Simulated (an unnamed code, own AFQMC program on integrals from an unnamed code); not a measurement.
# WN₃H₄ (doublet): AFQMC on the coupled-cluster ladder as a fragment species, def2-SVP

How near does AFQMC come to the top of the ladder for WN₃H₄ (doublet)?

Program: unnamed code, Gaussian basis, and an in-house AFQMC program on its integrals; all values are calculated. Level of theory: def2-SVP, frozen cores. These are calculated values, not measurements.

The runs, in order: PBE (unrestricted); CCSD(T) on UHF; r2SCAN (unrestricted); PBE0 (unrestricted); CCSD(T) on UHF; B3LYP (unrestricted); wB97M-V (unrestricted); B2PLYP (unrestricted); CCSD(T) on UHF; PBE (unrestricted); r2SCAN (unrestricted); PBE0 (unrestricted); B3LYP (unrestricted); wB97M-V (unrestricted); B2PLYP (unrestricted); Phaseless AFQMC, CISD trial on UHF; CCSD(T) on ROHF.

1 further run of the same task is left out (it didn't finish). Runs told in other sessions of the task aren't counted.

### Step 1. What is computed

The geometry is a PBE0/def2-SVP stationary point (not a proven minimum). No spin-orbit coupling is included. Elements past krypton take def2 core potentials.

8 atoms, charge 0, spin multiplicity 2.

Atoms are counted from 1 here; the program's logs count them from 0.

Bond lengths: N1–W2 1.761 Å, N1–H5 1.015 Å, W2–N3 1.761 Å, W2–N4 1.962 Å, N3–H6 1.015 Å, N4–H7 1.018 Å, N4–H8 1.018 Å. Angles: W2–N1–H5 158.9°, N1–W2–N3 118.9°, N1–W2–N4 117.2°, N3–W2–N4 117.6°, W2–N3–H6 159.0°, W2–N4–H7 124.9°, W2–N4–H8 124.6°, H7–N4–H8 109.4°.

Geometry (Å):

```xyz
8

N    -1.3164    0.3058   -1.3458
W    -0.1026   -0.2435   -0.1947
N     1.2362   -1.2291   -0.7764
N    -0.6782   -0.4980    1.6638
H    -1.8172    0.3940   -2.2239
H     1.7980   -1.7819   -1.4158
H    -0.1957   -1.0760    2.3482
H    -1.5926   -0.2372    2.0265
```

### Step 2. PBE (unrestricted)

Input file in.yaml:

```yaml
crystal:
  periodic: [false, false, false]
  atoms:
    - {symbol: N, position_ang: [-1.316409, 0.305802, -1.345772]}
    - {symbol: W, position_ang: [-0.102559, -0.243483, -0.194666]}
    - {symbol: N, position_ang: [1.236210, -1.229057, -0.776368]}
    - {symbol: N, position_ang: [-0.678218, -0.498027, 1.663788]}
    - {symbol: H, position_ang: [-1.817218, 0.394042, -2.223947]}
    - {symbol: H, position_ang: [1.797951, -1.781886, -1.415750]}
    - {symbol: H, position_ang: [-0.195701, -1.075999, 2.348215]}
    - {symbol: H, position_ang: [-1.592596, -0.237211, 2.026460]}
basis:
  gaussian: {orbitals: def2-SVP}
magnetization: {spin_polarized: true, initial_magnetization: 1}
hamiltonian: {xc: {name: PBE}}
output: {orbitals: {seedname: orbitals}}
```

Run with:

```console
> dft run in.yaml --threads 1 --pin off --events-out ev --progress --plain --max-ram 8192MiB --backend cpu
```

What it wrote:

```text
Functional definition: PBE
  name "PBE"
  cite "Perdew, Burke & Ernzerhof, Phys. Rev. Lett. 77, 3865 (1996) doi:10.1103/PhysRevLett.77.3865"
  parent pbe
  parameter kappa = 0.804
  parameter beta = 0.06672455060314922
  exchange = pbe_x(kappa = kappa, mu = beta*pi^2/3)
  correlation = pbe_c(beta = beta)
1055 factors; their error is unknown
mean field evaluation 1: about -6328.0827 eV, gradient 8.0e1 eV
mean field evaluation 2: about -6135.4111 eV, gradient 1.9e2 eV
mean field evaluation 4: about -6352.4785 eV, gradient 2.1e1 eV
mean field evaluation 8: about -6354.5107 eV, gradient 3.8e-1 eV
mean field evaluation 16: about -6354.4554 eV, gradient 1.1e-3 eV
mean field -6354.45540522 eV, -233.5219289371 hartree, gradient 5.0e-5 eV, S^2 0.757371; 0 other end points of the search recorded, 0 dependent functions left out
reference -6354.45546471 eV, -233.5219311236 hartree; 20, 19 occupied and 74, 75 virtual orbitals, 1055 factors
Total energy: -6354.45546471 eV, -233.5219311236 hartree
```

Run time: 3.1 s. Hardware: 1 thread of AMD EPYC 7R13 (Zen 3), shared host; peak memory 2.7 GiB.

From the report: ⟨S²⟩ of the determinant 0.757 (pure doublet: 0.75).

### Step 3. CCSD(T) on UHF

Changes to in.yaml since step 2:

```diff
@@ -14,3 +14,2 @@
 magnetization: {spin_polarized: true, initial_magnetization: 1}
-hamiltonian: {xc: {name: PBE}}
-output: {orbitals: {seedname: orbitals}}
+correlation: {method: ccsd_t, electrons: outside_noble_gas, hamiltonian_folder: ham}
```

Run with:

```console
> dft run in.yaml --threads 1 --pin off --events-out ev --progress --plain --max-ram 24576MiB --backend cuda --devices 0, --max-vram 18GiB
```

What it wrote (excerpt; [...] marks lines left out):

```text
Functional definition: HF
  name "HF"
  cite "Fock, Z. Phys. 61, 126 (1930) doi:10.1007/BF01340294"
  parent pbe
[...]
954 factors; integrals over basis functions are off by at most 8.9e-4 eV
[...]
mean field -6311.33512059 eV, -231.9372877050 hartree, gradient 5.8e-6 eV, S^2 1.003006; 6 other end points of the search recorded, 0 dependent functions left out
determinant -6311.33512059 eV, -231.9372877050 hartree, with singles and doubles -6330.76335817 eV, -232.6512622673 hartree
determinant -6308.31456762 eV, -231.8262844309 hartree, with singles and doubles -6327.37412605 eV, -232.5267102841 hartree
determinant -6308.27157500 eV, -231.8247044812 hartree, with singles and doubles -6326.83662719 eV, -232.5069575654 hartree
7 core orbitals not correlated: weight in the atoms' cores, before any rotation towards them, 0.988 or more for the frozen orbitals, at most 0.006 for the correlated occupied ones
reference -6311.33512059 eV, -231.9372877050 hartree; 13, 12 occupied and 74, 75 virtual orbitals, 954 factors
second order -19.21518890 eV of doubles, -0.00000000 eV of singles
cycle   1  -19.43059000 eV  change   -2.4e-3 eV  update   4.4e-3
[...]
cycle  10  -19.43771256 eV  change   -1.7e-5 eV  update   9.5e-6
perturbative correction -0.95947660 eV, -0.0352601148 hartree
Total energy: -6331.73230975 eV, -232.6868705809 hartree
```

Wall time 9 s (1 × NVIDIA H100 80GB HBM3 with 1 thread of AMD EPYC 7R13 (Zen 3), shared host); peak host memory 2.7 GiB.

From the report: ⟨S²⟩ of the determinant 1.003 (pure doublet: 0.75); correlation -20.3972 eV; T1 0.041; largest double amplitude 0.07.

This run also writes the integrals to the folder ham.

### Step 4. r2SCAN (unrestricted)

Changes to in.yaml since step 3:

```diff
@@ -14,2 +14,2 @@
 magnetization: {spin_polarized: true, initial_magnetization: 1}
-correlation: {method: ccsd_t, electrons: outside_noble_gas, hamiltonian_folder: ham}
+hamiltonian: {xc: {name: r2SCAN}}
```

Run with:

```console
> dft run in.yaml --threads 1 --pin off --events-out ev --progress --plain --max-ram 8192MiB --backend cpu
```

What it wrote:

```text
Functional definition: r2SCAN
  name "r2SCAN"
  cite "Furness, Kaplan, Ning, Perdew & Sun, J. Phys. Chem. Lett. 11, 8208 (2020) doi:10.1021/acs.jpclett.0c02405"
  cite "Furness, Kaplan, Ning, Perdew & Sun, J. Phys. Chem. Lett. 11, 9248 (2020) doi:10.1021/acs.jpclett.0c03077"
  parent r2scan
  parameter k0 = 0.174
  parameter k1 = 0.065
  parameter a1 = 4.9479
  exchange = r2scan_x(k0 = k0, k1 = k1, a1 = a1)
  correlation = r2scan_c
1055 factors; their error is unknown
mean field evaluation 1: about -6334.6509 eV, gradient 7.4e1 eV
mean field evaluation 2: about -6173.3357 eV, gradient 1.8e2 eV
mean field evaluation 4: about -6355.8942 eV, gradient 1.5e1 eV
mean field evaluation 8: about -6356.9341 eV, gradient 2.0e-1 eV
mean field evaluation 16: about -6356.8849 eV, gradient 3.9e-3 eV
mean field -6356.88493286 eV, -233.6112124313 hartree, gradient 6.7e-5 eV, S^2 0.761839; 0 other end points of the search recorded, 0 dependent functions left out
reference -6356.88496348 eV, -233.6112135565 hartree; 20, 19 occupied and 74, 75 virtual orbitals, 1055 factors
Total energy: -6356.88496348 eV, -233.6112135565 hartree
```

Wall time 7.5 s (1 thread of AMD EPYC 7R13 (Zen 3), shared host); peak memory 2.7 GiB.

From the report: ⟨S²⟩ of the determinant 0.762 (pure doublet: 0.75).

### Step 5. PBE0 (unrestricted)

Changes to in.yaml since step 4:

```diff
@@ -14,2 +14,3 @@
 magnetization: {spin_polarized: true, initial_magnetization: 1}
-hamiltonian: {xc: {name: r2SCAN}}
+hamiltonian: {xc: {name: PBE0}}
+output: {orbitals: {seedname: orbitals}}
```

Same command.

What it wrote:

```text
Functional definition: PBE0
  name "PBE0"
  cite "Adamo & Barone, J. Chem. Phys. 110, 6158 (1999) doi:10.1063/1.478522"
  cite "Perdew, Burke & Ernzerhof, Phys. Rev. Lett. 77, 3865 (1996) doi:10.1103/PhysRevLett.77.3865"
  parent pbe
  parameter a = 0.25
  parameter kappa = 0.804
  parameter beta = 0.06672455060314922
  exchange = (1 - a)*pbe_x(kappa = kappa, mu = beta*pi^2/3) + a*exact_x
  correlation = pbe_c(beta = beta)
954 factors; integrals over basis functions are off by at most 8.9e-4 eV
mean field evaluation 1: about -6334.1323 eV, gradient 6.7e1 eV
mean field evaluation 2: about -6221.7823 eV, gradient 1.6e2 eV
mean field evaluation 4: about -6352.0387 eV, gradient 1.0e1 eV
mean field evaluation 8: about -6352.6663 eV, gradient 1.1e0 eV
mean field evaluation 16: about -6352.6743 eV, gradient 3.0e-3 eV
mean field -6352.67429332 eV, -233.4564742822 hartree, gradient 5.8e-5 eV, S^2 0.762076; 0 other end points of the search recorded, 0 dependent functions left out
reference -6352.67433779 eV, -233.4564759164 hartree; 20, 19 occupied and 74, 75 virtual orbitals, 954 factors
Total energy: -6352.67433779 eV, -233.4564759164 hartree
```

Wall time 4.8 s (1 thread of AMD EPYC 7R13 (Zen 3), shared host); peak memory 2.7 GiB.

From the report: ⟨S²⟩ of the determinant 0.762 (pure doublet: 0.75).

### Step 6. CCSD(T) on UHF

Changes to in.yaml since step 5:

```diff
@@ -12,5 +12,4 @@
 basis:
-  gaussian: {orbitals: def2-SVP}
+  gaussian: {orbitals: def2-TZVPP}
 magnetization: {spin_polarized: true, initial_magnetization: 1}
-hamiltonian: {xc: {name: PBE0}}
-output: {orbitals: {seedname: orbitals}}
+correlation: {method: ccsd_t, electrons: outside_noble_gas}
```

Run with:

```console
> dft run in.yaml --threads 1 --pin off --events-out ev --progress --plain --max-ram 24576MiB --backend cuda --devices 0, --max-vram 18GiB
```

What it wrote (excerpt; [...] marks lines left out):

```text
Functional definition: HF
  name "HF"
  cite "Fock, Z. Phys. 61, 126 (1930) doi:10.1007/BF01340294"
  parent pbe
[...]
1274 factors; integrals over basis functions are off by at most 9.1e-4 eV
[...]
mean field -6317.71183412 eV, -232.1716276051 hartree, gradient 2.7e-6 eV, S^2 0.986323; 4 other end points of the search recorded, 0 dependent functions left out
7 core orbitals not correlated: weight in the atoms' cores, before any rotation towards them, 0.988 or more for the frozen orbitals, at most 0.007 for the correlated occupied ones
reference -6317.71183412 eV, -232.1716276051 hartree; 13, 12 occupied and 185, 186 virtual orbitals, 1274 factors
second order -23.35994775 eV of doubles, -0.00000000 eV of singles
cycle   1  -21.89916479 eV  change     1.5e0 eV  update   2.0e-1
[...]
cycle  14  -23.23116337 eV  change   -1.7e-5 eV  update   1.5e-5
perturbative correction -1.38890290 eV, -0.0510412400 hartree
Total energy: -6342.33190039 eV, -233.0763983522 hartree
```

Wall time 10 s (1 × NVIDIA H100 80GB HBM3 with 1 thread of AMD EPYC 7R13 (Zen 3), shared host); peak host memory 2.7 GiB.

From the report: ⟨S²⟩ of the determinant 0.986 (pure doublet: 0.75); correlation -24.6201 eV; T1 0.038; largest double amplitude 0.04.

### Step 7. B3LYP (unrestricted)

Changes to in.yaml since step 6:

```diff
@@ -12,4 +12,4 @@
 basis:
-  gaussian: {orbitals: def2-TZVPP}
+  gaussian: {orbitals: def2-SVP}
 magnetization: {spin_polarized: true, initial_magnetization: 1}
-correlation: {method: ccsd_t, electrons: outside_noble_gas}
+hamiltonian: {xc: {name: B3LYP}}
```

Run with:

```console
> dft run in.yaml --threads 1 --pin off --events-out ev --progress --plain --max-ram 8192MiB --backend cpu
```

What it wrote (excerpt; [...] marks lines left out):

```text
Functional definition: B3LYP
  name "B3LYP"
  cite "Stephens, Devlin, Chabalowski & Frisch, J. Phys. Chem. 98, 11623 (1994) doi:10.1021/j100096a001"
  cite "Becke, Phys. Rev. A 38, 3098 (1988) doi:10.1103/PhysRevA.38.3098"
  cite "Lee, Yang & Parr, Phys. Rev. B 37, 785 (1988) doi:10.1103/PhysRevB.37.785"
  cite "Vosko, Wilk & Nusair, Can. J. Phys. 58, 1200 (1980) doi:10.1139/p80-159"
[...]
954 factors; integrals over basis functions are off by at most 8.9e-4 eV
[...]
mean field -6358.89337208 eV, -233.6850212110 hartree, gradient 5.4e-5 eV, S^2 0.756425; 0 other end points of the search recorded, 0 dependent functions left out
reference -6358.89365389 eV, -233.6850315675 hartree; 20, 19 occupied and 74, 75 virtual orbitals, 954 factors
Total energy: -6358.89365389 eV, -233.6850315675 hartree
```

Run time: 4.4 s. Hardware: 1 thread of AMD EPYC 7R13 (Zen 3), shared host; peak memory 2.7 GiB.

From the report: ⟨S²⟩ of the determinant 0.756 (pure doublet: 0.75).

### Step 8. wB97M-V (unrestricted)

Changes to in.yaml since step 7:

```diff
@@ -14,2 +14,3 @@
 magnetization: {spin_polarized: true, initial_magnetization: 1}
-hamiltonian: {xc: {name: B3LYP}}
+hamiltonian: {xc: {name: wB97M-V}}
+output: {orbitals: {seedname: orbitals}}
```

Same command.

What it wrote (excerpt; [...] marks lines left out):

```text
Functional definition: wB97M-V
  name "wB97M-V"
  cite "Mardirossian & Head-Gordon, J. Chem. Phys. 144, 214110 (2016) doi:10.1063/1.4952647"
  cite "Becke, J. Chem. Phys. 107, 8554 (1997) doi:10.1063/1.475007"
  cite "Vydrov & Van Voorhis, J. Chem. Phys. 133, 244103 (2010) doi:10.1063/1.3521275"
  # Of w^i u^j: cxij and so on, Table III.
[...]
  gx(w, u) = 1 - cx + cx01*u + cx10*w
  gss(w, u) = css00 + css04*u^4 + css10*w + css20*w^2 + css43*w^4*u^3
  gos(w, u) = cos00 + cos10*w + (cos20 + cos21*u)*w^2 + (cos60 + cos61*u)*w^6
[...]
      + integral(e_c_pw_mod_opposite_spin*gos(b97_w_opposite, b97_u_opposite)) + vv10(b, c)
954 factors; integrals over basis functions are off by at most 8.9e-4 eV
246 factors; integrals over basis functions are off by at most 9.9e-5 eV
[...]
mean field -6353.64953603 eV, -233.4923137909 hartree, gradient 5.4e-5 eV, S^2 0.758267; 0 other end points of the search recorded, 0 dependent functions left out
reference -6353.64960416 eV, -233.4923162943 hartree; 20, 19 occupied and 74, 75 virtual orbitals, 954 factors
Total energy: -6353.64960416 eV, -233.4923162943 hartree
```

It took 20 s on 1 thread of AMD EPYC 7R13 (Zen 3), shared host; peak memory 2.7 GiB.

From the report: ⟨S²⟩ of the determinant 0.758 (pure doublet: 0.75).

### Step 9. B2PLYP (unrestricted)

Changes to in.yaml since step 8:

```diff
@@ -14,3 +14,3 @@
 magnetization: {spin_polarized: true, initial_magnetization: 1}
-hamiltonian: {xc: {name: wB97M-V}}
-output: {orbitals: {seedname: orbitals}}
+hamiltonian: {xc: {name: B2PLYP}}
+correlation: {electrons: outside_noble_gas}
```

Launched as before.

What it wrote (excerpt; [...] marks lines left out):

```text
Functional definition: B2PLYP
  name "B2PLYP"
  cite "Grimme, J. Chem. Phys. 124, 034108 (2006) doi:10.1063/1.2148954"
  cite "Becke, Phys. Rev. A 38, 3098 (1988) doi:10.1103/PhysRevA.38.3098"
  cite "Lee, Yang & Parr, Phys. Rev. B 37, 785 (1988) doi:10.1103/PhysRevB.37.785"
[...]
954 factors; integrals over basis functions are off by at most 8.9e-4 eV
[...]
mean field -6341.45775436 eV, -233.0442740781 hartree, gradient 7.0e-6 eV, S^2 0.769572; 0 other end points of the search recorded, 0 dependent functions left out
7 core orbitals not correlated: weight in the atoms' cores, before any rotation towards them, 0.992 or more for the frozen orbitals, at most 0.004 for the correlated occupied ones
reference -6341.45792964 eV, -233.0442805198 hartree; 13, 12 occupied and 74, 75 virtual orbitals, 954 factors
second order -25.43087147 eV of doubles, -0.00000000 eV of singles
Total energy: -6348.32426494 eV, -233.2966136878 hartree
```

Run time: 11 s. Hardware: 1 thread of AMD EPYC 7R13 (Zen 3), shared host; peak memory 2.7 GiB.

From the report: ⟨S²⟩ of the determinant 0.770 (pure doublet: 0.75).

### Step 10. CCSD(T) on UHF

Changes to in.yaml since step 9:

```diff
@@ -12,5 +12,4 @@
 basis:
-  gaussian: {orbitals: def2-SVP}
+  gaussian: {orbitals: "def2-QZVPP.json"}
 magnetization: {spin_polarized: true, initial_magnetization: 1}
-hamiltonian: {xc: {name: B2PLYP}}
-correlation: {electrons: outside_noble_gas}
+correlation: {method: ccsd_t, electrons: outside_noble_gas}
```

Run with:

```console
> dft run in.yaml --threads 1 --pin off --events-out ev --progress --plain --max-ram 24576MiB --backend cuda --devices 0, --max-vram 18GiB
```

What it wrote (excerpt; [...] marks lines left out):

```text
Functional definition: HF
  name "HF"
  cite "Fock, Z. Phys. 61, 126 (1930) doi:10.1007/BF01340294"
  parent pbe
[...]
2268 factors; integrals over basis functions are off by at most 8.0e-4 eV
[...]
mean field -6317.96685603 eV, -232.1809994874 hartree, gradient 2.2e-6 eV, S^2 0.985869; 5 other end points of the search recorded, 0 dependent functions left out
determinant -6317.96685603 eV, -232.1809994874 hartree, with singles and doubles -6342.79270530 eV, -233.0933326204 hartree
determinant -6314.91794870 eV, -232.0689542097 hartree, with singles and doubles -6339.37312232 eV, -232.9676652638 hartree
7 core orbitals not correlated: weight in the atoms' cores, before any rotation towards them, 0.988 or more for the frozen orbitals, at most 0.007 for the correlated occupied ones
reference -6317.96685603 eV, -232.1809994874 hartree; 13, 12 occupied and 352, 353 virtual orbitals, 2268 factors
second order -24.82476626 eV of doubles, -0.00000000 eV of singles
cycle   1  -24.31488459 eV  change    -2.1e0 eV  update   3.6e-2
[...]
cycle  11  -24.43926545 eV  change   -3.1e-6 eV  update   2.7e-5
perturbative correction -1.51464527 eV, -0.0556621869 hartree
Total energy: -6343.92076675 eV, -233.1347881140 hartree
```

Run time: 82 s. Hardware: 1 × NVIDIA H100 80GB HBM3 with 1 thread of AMD EPYC 7R13 (Zen 3), shared host; peak host memory 2.7 GiB.

From the report: ⟨S²⟩ of the determinant 0.986 (pure doublet: 0.75); correlation -25.9539 eV; T1 0.038; largest double amplitude 0.05.

### Step 11. PBE (unrestricted)

Changes to in.yaml since step 10:

```diff
@@ -12,4 +12,5 @@
 basis:
-  gaussian: {orbitals: "def2-QZVPP.json"}
+  gaussian: {orbitals: def2-TZVP}
 magnetization: {spin_polarized: true, initial_magnetization: 1}
-correlation: {method: ccsd_t, electrons: outside_noble_gas}
+hamiltonian: {xc: {name: PBE}}
+output: {orbitals: {seedname: orbitals}}
```

Launched as before.

What it wrote:

```text
Functional definition: PBE
  name "PBE"
  cite "Perdew, Burke & Ernzerhof, Phys. Rev. Lett. 77, 3865 (1996) doi:10.1103/PhysRevLett.77.3865"
  parent pbe
  parameter kappa = 0.804
  parameter beta = 0.06672455060314922
  exchange = pbe_x(kappa = kappa, mu = beta*pi^2/3)
  correlation = pbe_c(beta = beta)
965 factors; their error is unknown
mean field evaluation 1: about -6328.1779 eV, gradient 9.3e1 eV
mean field evaluation 2: about -6105.9435 eV, gradient 2.1e2 eV
mean field evaluation 4: about -6354.0376 eV, gradient 3.8e1 eV
mean field evaluation 8: about -6360.2312 eV, gradient 9.5e-1 eV
mean field evaluation 16: about -6360.2197 eV, gradient 2.6e-3 eV
mean field -6360.21971150 eV, -233.7337632858 hartree, gradient 6.0e-5 eV, S^2 0.758319; 0 other end points of the search recorded, 0 dependent functions left out
reference -6360.21975952 eV, -233.7337650504 hartree; 20, 19 occupied and 137, 138 virtual orbitals, 965 factors
Total energy: -6360.21975952 eV, -233.7337650504 hartree
```

It took 2.8 s on 1 × NVIDIA H100 80GB HBM3 with 1 thread of AMD EPYC 7R13 (Zen 3), shared host; peak host memory 2.7 GiB.

From the report: ⟨S²⟩ of the determinant 0.758 (pure doublet: 0.75).

### Step 12. r2SCAN (unrestricted)

Changes to in.yaml since step 11:

```diff
@@ -14,3 +14,2 @@
 magnetization: {spin_polarized: true, initial_magnetization: 1}
-hamiltonian: {xc: {name: PBE}}
-output: {orbitals: {seedname: orbitals}}
+hamiltonian: {xc: {name: r2SCAN}}
```

Launched as before.

What it wrote:

```text
Functional definition: r2SCAN
  name "r2SCAN"
  cite "Furness, Kaplan, Ning, Perdew & Sun, J. Phys. Chem. Lett. 11, 8208 (2020) doi:10.1021/acs.jpclett.0c02405"
  cite "Furness, Kaplan, Ning, Perdew & Sun, J. Phys. Chem. Lett. 11, 9248 (2020) doi:10.1021/acs.jpclett.0c03077"
  parent r2scan
  parameter k0 = 0.174
  parameter k1 = 0.065
  parameter a1 = 4.9479
  exchange = r2scan_x(k0 = k0, k1 = k1, a1 = a1)
  correlation = r2scan_c
965 factors; their error is unknown
mean field evaluation 1: about -6335.8408 eV, gradient 8.5e1 eV
mean field evaluation 2: about -6148.7421 eV, gradient 2.0e2 eV
mean field evaluation 4: about -6359.7471 eV, gradient 2.7e1 eV
mean field evaluation 8: about -6362.7981 eV, gradient 3.6e-1 eV
mean field evaluation 16: about -6362.7892 eV, gradient 1.1e-3 eV
mean field -6362.78921992 eV, -233.8281909787 hartree, gradient 8.8e-5 eV, S^2 0.763689; 0 other end points of the search recorded, 0 dependent functions left out
reference -6362.78923638 eV, -233.8281915835 hartree; 20, 19 occupied and 137, 138 virtual orbitals, 965 factors
Total energy: -6362.78923638 eV, -233.8281915835 hartree
```

Wall time 2.9 s (1 × NVIDIA H100 80GB HBM3 with 1 thread of AMD EPYC 7R13 (Zen 3), shared host); peak host memory 2.7 GiB.

From the report: ⟨S²⟩ of the determinant 0.764 (pure doublet: 0.75).

### Step 13. PBE0 (unrestricted)

Changes to in.yaml since step 12:

```diff
@@ -14,2 +14,3 @@
 magnetization: {spin_polarized: true, initial_magnetization: 1}
-hamiltonian: {xc: {name: r2SCAN}}
+hamiltonian: {xc: {name: PBE0}}
+output: {orbitals: {seedname: orbitals}}
```

Launched as before.

What it wrote:

```text
Functional definition: PBE0
  name "PBE0"
  cite "Adamo & Barone, J. Chem. Phys. 110, 6158 (1999) doi:10.1063/1.478522"
  cite "Perdew, Burke & Ernzerhof, Phys. Rev. Lett. 77, 3865 (1996) doi:10.1103/PhysRevLett.77.3865"
  parent pbe
  parameter a = 0.25
  parameter kappa = 0.804
  parameter beta = 0.06672455060314922
  exchange = (1 - a)*pbe_x(kappa = kappa, mu = beta*pi^2/3) + a*exact_x
  correlation = pbe_c(beta = beta)
1041 factors; their error is unknown
mean field evaluation 1: about -6336.5400 eV, gradient 7.7e1 eV
mean field evaluation 2: about -6206.1017 eV, gradient 1.8e2 eV
mean field evaluation 4: about -6357.5669 eV, gradient 1.5e1 eV
mean field evaluation 8: about -6358.4552 eV, gradient 1.6e-1 eV
mean field evaluation 16: about -6358.4730 eV, gradient 1.3e-3 eV
mean field -6358.47301822 eV, -233.6695734916 hartree, gradient 2.6e-5 eV, S^2 0.763680; 0 other end points of the search recorded, 0 dependent functions left out
reference -6358.47305340 eV, -233.6695747848 hartree; 20, 19 occupied and 137, 138 virtual orbitals, 1041 factors
Total energy: -6358.47305340 eV, -233.6695747848 hartree
```

Wall time 3.3 s (1 × NVIDIA H100 80GB HBM3 with 1 thread of AMD EPYC 7R13 (Zen 3), shared host); peak host memory 2.7 GiB.

From the report: ⟨S²⟩ of the determinant 0.764 (pure doublet: 0.75).

(Continued in part 2 of 2.)
